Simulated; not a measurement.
# AlGaO (triplet): one geometry, many settings at a displaced geometry (v1)

Aim: run AlGaO (triplet) at one geometry under a spread of methods and options, and see what each costs and gives.

Computed with an electronic-structure code, Gaussian basis. Level: the settings change from run to run.

35 further runs of the same task are left out: 12 for a known fault of the program, 13 that didn't finish, 10 set aside as unsound or not needed.

## Step 1: The system

The geometry is a PBE0/def2-TZVP stationary point (not a proven minimum) with its atoms shifted at random (size 0.040 Å). No spin-orbit coupling is included. The filled d shell of Ga may be among the frozen orbitals whatever the setting's name suggests; the logs give the count.

3 atoms, charge 0, spin multiplicity 3.

Atoms are counted from 1 here; the program's logs count them from 0.

Bond lengths: Al1–O2 1.707 Å, O2–Ga3 1.845 Å. Angles: Al1–O2–Ga3 177.2°.

## Step 2: CCSD(T) on ROHF/cc-pVDZ

The input, in.yaml:

```yaml
crystal:
  periodic: [false, false, false]
  atoms:
    - {symbol: Al, position_ang: [-0.015433, -0.009008, 1.752340]}
    - {symbol: O, position_ang: [-0.016266, -0.025151, 0.045487]}
    - {symbol: Ga, position_ang: [0.031698, 0.034159, -1.797827]}
basis:
  gaussian: {orbitals: cc-pVDZ, fitting: {mean_field: def2-universal-jkfit}}
magnetization: {spin_polarized: false, initial_magnetization: 2}
correlation: {method: ccsd_t, electrons: valence}
scf: {omitted_lower_state_checks: [cluster_reference]}
output: {forces: true}
```

Run with:

```console
dft run in.yaml --threads 1 --pin off --events-out ev --progress --plain --max-ram 2393MiB
```

What it wrote:

```text
Functional definition: HF
  name "HF"
  cite "Fock, Z. Phys. 61, 126 (1930) doi:10.1007/BF01340294"
  parent pbe
  exchange = exact_x
  correlation = 0
these checks for a lower state are left out or cut short: cluster_reference
471 factors; integrals over basis functions are off by at most 8.9e-2 eV
mean field evaluation 1: about -60947.4349 eV, gradient 4.1e1 eV
mean field evaluation 2: about -60945.3402 eV, gradient 5.0e1 eV
mean field evaluation 4: about -60952.3353 eV, gradient 4.9e0 eV
mean field evaluation 8: about -60953.5818 eV, gradient 1.3e0 eV
mean field evaluation 16: about -60951.0211 eV, gradient 3.5e0 eV
mean field evaluation 32: about -60953.1269 eV, gradient 1.6e-5 eV
mean field evaluation 64: about -60953.5848 eV, gradient 1.9e0 eV
mean field evaluation 96: about -60953.6353 eV, gradient 5.3e-2 eV
mean field evaluation 128: about -60953.6348 eV, gradient 1.8e-1 eV
mean field -60953.63533471 eV, -2240.0047826926 hartree, gradient 1.4e-6 eV, S^2 2.000000; 15 other end points of the search recorded, 0 dependent functions left out
15 core orbitals not correlated: weight in the atoms' cores, before any rotation towards them, 1.000 or more for the frozen orbitals, at most 0.000 for the correlated occupied ones
reference -60953.63533471 eV, -2240.0047826926 hartree; 12, 10 occupied and 32, 34 virtual orbitals, 471 factors
second order -7.40621729 eV of doubles, -0.01078724 eV of singles
cycle   1  -7.32385347 eV  change    9.3e-2 eV  update   1.2e-1
cycle   2  -7.64989968 eV  change   -3.3e-1 eV  update   4.6e-2
cycle   3  -7.78404301 eV  change   -1.3e-1 eV  update   3.0e-2
cycle   4  -7.78089233 eV  change    3.2e-3 eV  update   1.0e-2
cycle   5  -7.78124814 eV  change   -3.6e-4 eV  update   6.4e-3
cycle   6  -7.78409662 eV  change   -2.8e-3 eV  update   3.7e-3
cycle   7  -7.78379639 eV  change    3.0e-4 eV  update   2.6e-3
cycle   8  -7.78441595 eV  change   -6.2e-4 eV  update   1.7e-3
cycle   9  -7.78519912 eV  change   -7.8e-4 eV  update   1.0e-3
cycle  10  -7.78478919 eV  change    4.1e-4 eV  update   5.2e-4
cycle  11  -7.78501253 eV  change   -2.2e-4 eV  update   2.7e-4
cycle  12  -7.78509806 eV  change   -8.6e-5 eV  update   1.0e-4
cycle  13  -7.78509272 eV  change    5.3e-6 eV  update   3.8e-5
cycle  14  -7.78510982 eV  change   -1.7e-5 eV  update   1.7e-5
cycle  15  -7.78510563 eV  change    4.2e-6 eV  update   8.9e-6
cycle  16  -7.78510355 eV  change    2.1e-6 eV  update   4.0e-6
cycle  17  -7.78510590 eV  change   -2.4e-6 eV  update   2.0e-6
cycle  18  -7.78510552 eV  change    3.8e-7 eV  update   9.6e-7
cycle  19  -7.78510579 eV  change   -2.7e-7 eV  update   4.9e-7
cycle  20  -7.78510587 eV  change   -7.9e-8 eV  update   2.7e-7
cycle  21  -7.78510589 eV  change   -1.5e-8 eV  update   1.4e-7
cycle  22  -7.78510593 eV  change   -3.9e-8 eV  update   9.6e-8
cycle  23  -7.78510591 eV  change    1.9e-8 eV  update   6.3e-8
cycle  24  -7.78510592 eV  change   -1.1e-8 eV  update   4.7e-8
cycle  25  -7.78510596 eV  change   -3.9e-8 eV  update   3.2e-8
cycle  26  -7.78510595 eV  change    7.8e-9 eV  update   2.6e-8
cycle  27  -7.78510594 eV  change    1.3e-8 eV  update   1.8e-8
cycle  28  -7.78510593 eV  change    4.7e-9 eV  update   1.5e-8
cycle  29  -7.78510593 eV  change    3.8e-9 eV  update   1.3e-8
cycle  30  -7.78510592 eV  change    3.3e-9 eV  update   1.1e-8
cycle  31  -7.78510592 eV  change    3.0e-9 eV  update   1.0e-8
cycle  32  -7.78510592 eV  change    2.2e-9 eV  update   9.0e-9
cycle  33  -7.78510592 eV  change   7.2e-10 eV  update   8.4e-9
cycle   1  -7.78510589 eV  update   7.8e-8
cycle   2  -7.78510587 eV  change    1.7e-8 eV  update   2.8e-8
cycle   3  -7.78510587 eV  change   -2.5e-9 eV  update   1.1e-8
cycle   4  -7.78510587 eV  change  -2.4e-10 eV  update   5.0e-9
cycle   5  -7.78510587 eV  change  -5.7e-10 eV  update   2.7e-9
perturbative correction -0.28413245 eV, -0.0104416750 hartree
the calculation of the forces begins
Total energy: -60961.70457303 eV, -2240.3013217315 hartree
Atom 0 at    -0.015433    -0.009008     1.752340 Å, force    -0.002161     0.005088     0.975859 eV/Å
Atom 1 at    -0.016266    -0.025151     0.045487 Å, force     0.014880     0.011456    -1.370837 eV/Å
Atom 2 at     0.031698     0.034159    -1.797827 Å, force    -0.012719    -0.016544     0.394978 eV/Å
Dipole moment:     0.009381     0.013807    -0.106619 e Å
Checks for a lower state left out: cluster_reference
```

Run time: 34 s. Hardware: 1 thread of Arm Neoverse V2, shared host.

From the report: correlation -8.0692 eV; T1 0.024; largest double amplitude 0.08.

## Step 3: NEVPT2(6,5)/STO-3G

The input, in.yaml:

```yaml
crystal:
  periodic: [false, false, false]
  atoms:
    - {symbol: Al, position_ang: [-0.015433, -0.009008, 1.752340]}
    - {symbol: O, position_ang: [-0.016266, -0.025151, 0.045487]}
    - {symbol: Ga, position_ang: [0.031698, 0.034159, -1.797827]}
basis:
  gaussian: {orbitals: STO-3G}
magnetization: {spin_polarized: false, initial_magnetization: 2}
correlation: {method: sc_nevpt2, electrons: all, active_space: {window: {electrons: 6, orbitals: 5}}}
```

Same command.

What it wrote:

```text
Functional definition: HF
  name "HF"
  cite "Fock, Z. Phys. 61, 126 (1930) doi:10.1007/BF01340294"
  parent pbe
  exchange = exact_x
  correlation = 0
343 factors; integrals over basis functions are off by at most 5.8e-5 eV
mean field evaluation 1: about -60236.0090 eV, gradient 3.3e1 eV
mean field evaluation 2: about -60236.0639 eV, gradient 3.3e1 eV
mean field evaluation 4: about -60241.7596 eV, gradient 6.0e0 eV
mean field evaluation 8: about -60241.7594 eV, gradient 6.0e0 eV
mean field evaluation 16: about -60242.0591 eV, gradient 1.7e-6 eV
mean field evaluation 32: about -60242.0592 eV, gradient 1.2e-3 eV
mean field evaluation 64: about -60242.0593 eV, gradient 2.8e-6 eV
mean field evaluation 96: about -60242.0590 eV, gradient 8.0e-3 eV
mean field evaluation 128: about -60241.9732 eV, gradient 1.5e0 eV
mean field evaluation 160: about -60242.0566 eV, gradient 1.6e-1 eV
mean field evaluation 192: about -60239.2098 eV, gradient 5.2e0 eV
mean field evaluation 224: about -60242.0453 eV, gradient 3.0e-2 eV
mean field evaluation 256: about -60242.0592 eV, gradient 9.7e-4 eV
mean field evaluation 288: about -60234.0241 eV, gradient 1.8e1 eV
mean field -60242.05928104 eV, -2213.8548450439 hartree, gradient 4.4e-8 eV, S^2 2.000000; 15 other end points of the search recorded, 0 dependent functions left out
reference -60242.05928104 eV, -2213.8548450439 hartree; 27, 25 occupied and 5, 7 virtual orbitals, 343 factors
state -60243.02676552 eV, -2213.8903994427 hartree
state -60243.02676552 eV, -2213.8903994427 hartree; corrected -60245.38912476 eV, -2213.9772145435 hartree
state -60243.02670466 eV, -2213.8903972061 hartree
state -60243.02670466 eV, -2213.8903972061 hartree; corrected -60245.38931489 eV, -2213.9772215308 hartree
state -60243.02670466 eV, -2213.8903972061 hartree; corrected -60245.38931489 eV, -2213.9772215308 hartree
WARN: the results are in doubt because another end's mean lies 0.000 eV lower, and its corrected mean 0.000 eV higher
Total energy: -60245.38931489 eV, -2213.9772215308 hartree
In doubt: another end's mean lies 0.000 eV lower, and its corrected mean 0.000 eV higher
```

Run time: 10 s. Hardware: 1 thread of Arm Neoverse V2, shared host.

From the report: 52 determinants; active occupations 1.96, 1.85, 1.03, 1.00, 0.15. Mind the lines of doubt at the end of the log.

## Step 4: CISD/def2-mTZVP

The input, in.yaml:

```yaml
crystal:
  periodic: [false, false, false]
  atoms:
    - {symbol: Al, position_ang: [-0.015433, -0.009008, 1.752340]}
    - {symbol: O, position_ang: [-0.016266, -0.025151, 0.045487]}
    - {symbol: Ga, position_ang: [0.031698, 0.034159, -1.797827]}
basis:
  gaussian: {orbitals: def2-mTZVP}
magnetization: {spin_polarized: false, initial_magnetization: 2}
correlation: {active_space: {ras: {orbitals: [5, 2, 55], electrons: 12, max_holes: 2, max_particles: 2}, fixed_orbitals: true}}
output: {forces: true}
```

The command is unchanged.

What it wrote:

```text
Functional definition: HF
  name "HF"
  cite "Fock, Z. Phys. 61, 126 (1930) doi:10.1007/BF01340294"
  parent pbe
  exchange = exact_x
  correlation = 0
731 factors; integrals over basis functions are off by at most 6.9e-4 eV
mean field evaluation 1: about -60948.8842 eV, gradient 4.5e1 eV
mean field evaluation 2: about -60948.8940 eV, gradient 4.5e1 eV
mean field evaluation 4: about -60953.6455 eV, gradient 6.7e0 eV
mean field evaluation 8: about -60955.2637 eV, gradient 1.2e0 eV
mean field evaluation 16: about -60955.2899 eV, gradient 6.4e-6 eV
mean field evaluation 32: about -60954.8361 eV, gradient 1.8e-6 eV
mean field evaluation 64: about -60952.4316 eV, gradient 1.9e-1 eV
mean field evaluation 96: about -60952.3623 eV, gradient 1.1e1 eV
mean field evaluation 128: about -60955.2899 eV, gradient 3.9e-2 eV
mean field evaluation 160: about -60955.2897 eV, gradient 6.1e-3 eV
mean field evaluation 192: about -60955.2897 eV, gradient 1.3e-3 eV
mean field evaluation 224: about -60952.2406 eV, gradient 8.9e-1 eV
mean field evaluation 256: about -60955.2892 eV, gradient 1.2e-1 eV
mean field evaluation 288: about -60955.2899 eV, gradient 5.2e-6 eV
mean field -60955.28992559 eV, -2240.0655877860 hartree, gradient 6.4e-6 eV, S^2 2.000000; 15 other end points of the search recorded, 0 dependent functions left out
reference -60955.28992559 eV, -2240.0655877860 hartree; 27, 25 occupied and 55, 57 virtual orbitals, 731 factors
state -60961.41271165 eV, -2240.2905960235 hartree
the calculation of the forces begins
Total energy: -60961.41271165 eV, -2240.2905960235 hartree
Atom 0 at    -0.015433    -0.009008     1.752340 Å, force    -0.001009     0.000789     0.273002 eV/Å
Atom 1 at    -0.016266    -0.025151     0.045487 Å, force     0.003610     0.002781    -0.332326 eV/Å
Atom 2 at     0.031698     0.034159    -1.797827 Å, force    -0.002601    -0.003570     0.059324 eV/Å
Dipole moment:     0.003892     0.007242     0.129938 e Å
```

It took 39 s on 1 thread of Arm Neoverse V2, shared host; peak memory 0.55 GiB.

From the report: 343,836 determinants.

## Step 5: MP2 on ROHF/cc-pVDZ

The input, in.yaml:

```yaml
crystal:
  periodic: [false, false, false]
  atoms:
    - {symbol: Al, position_ang: [-0.015433, -0.009008, 1.752340]}
    - {symbol: O, position_ang: [-0.016266, -0.025151, 0.045487]}
    - {symbol: Ga, position_ang: [0.031698, 0.034159, -1.797827]}
basis:
  gaussian: {orbitals: cc-pVDZ}
magnetization: {spin_polarized: false, initial_magnetization: 2}
correlation: {method: mp2, electrons: outside_noble_gas}
accuracy: high
```

Launched as before.

What it wrote:

```text
Functional definition: HF
  name "HF"
  cite "Fock, Z. Phys. 61, 126 (1930) doi:10.1007/BF01340294"
  parent pbe
  exchange = exact_x
  correlation = 0
1154 factors; integrals over basis functions are off by at most 4.4e-9 eV
mean field evaluation 1: about -60947.4209 eV, gradient 4.1e1 eV
mean field evaluation 2: about -60947.4350 eV, gradient 4.1e1 eV
mean field evaluation 4: about -60951.5012 eV, gradient 5.6e0 eV
mean field evaluation 8: about -60952.9892 eV, gradient 3.1e0 eV
mean field evaluation 16: about -60953.6389 eV, gradient 2.4e-6 eV
mean field evaluation 32: about -60953.1306 eV, gradient 1.8e-8 eV
mean field evaluation 64: about -60950.7478 eV, gradient 1.8e-1 eV
mean field evaluation 96: about -60953.6388 eV, gradient 5.5e-3 eV
mean field evaluation 128: about -60953.0676 eV, gradient 2.2e0 eV
mean field evaluation 160: about -60953.6389 eV, gradient 1.2e-4 eV
mean field evaluation 192: about -60952.4098 eV, gradient 4.9e0 eV
mean field evaluation 224: about -60953.6179 eV, gradient 4.5e-1 eV
mean field -60953.63890381 eV, -2240.0049138548 hartree, gradient 4.2e-8 eV, S^2 2.000000; 15 other end points of the search recorded, 0 dependent functions left out
mean field evaluation 256: about -60951.6652 eV, gradient 3.1e-1 eV
mean field evaluation 288: about -60952.3044 eV, gradient 5.2e0 eV
mean field evaluation 320: about -60953.1817 eV, gradient 1.9e-1 eV
20 core orbitals not correlated, not the lowest: weight in the atoms' cores, before any rotation towards them, 0.593 or more for the frozen orbitals, at most 0.404 for the correlated occupied ones
reference -60953.63890381 eV, -2240.0049138548 hartree; 7, 5 occupied and 32, 34 virtual orbitals, 1154 factors
second order -6.96006455 eV of doubles, -0.01077204 eV of singles
Total energy: -60960.60974040 eV, -2240.2610873744 hartree
```

Run time: 23 s. Hardware: 1 thread of Arm Neoverse V2, shared host.

(Continued in part 2 of 2.)
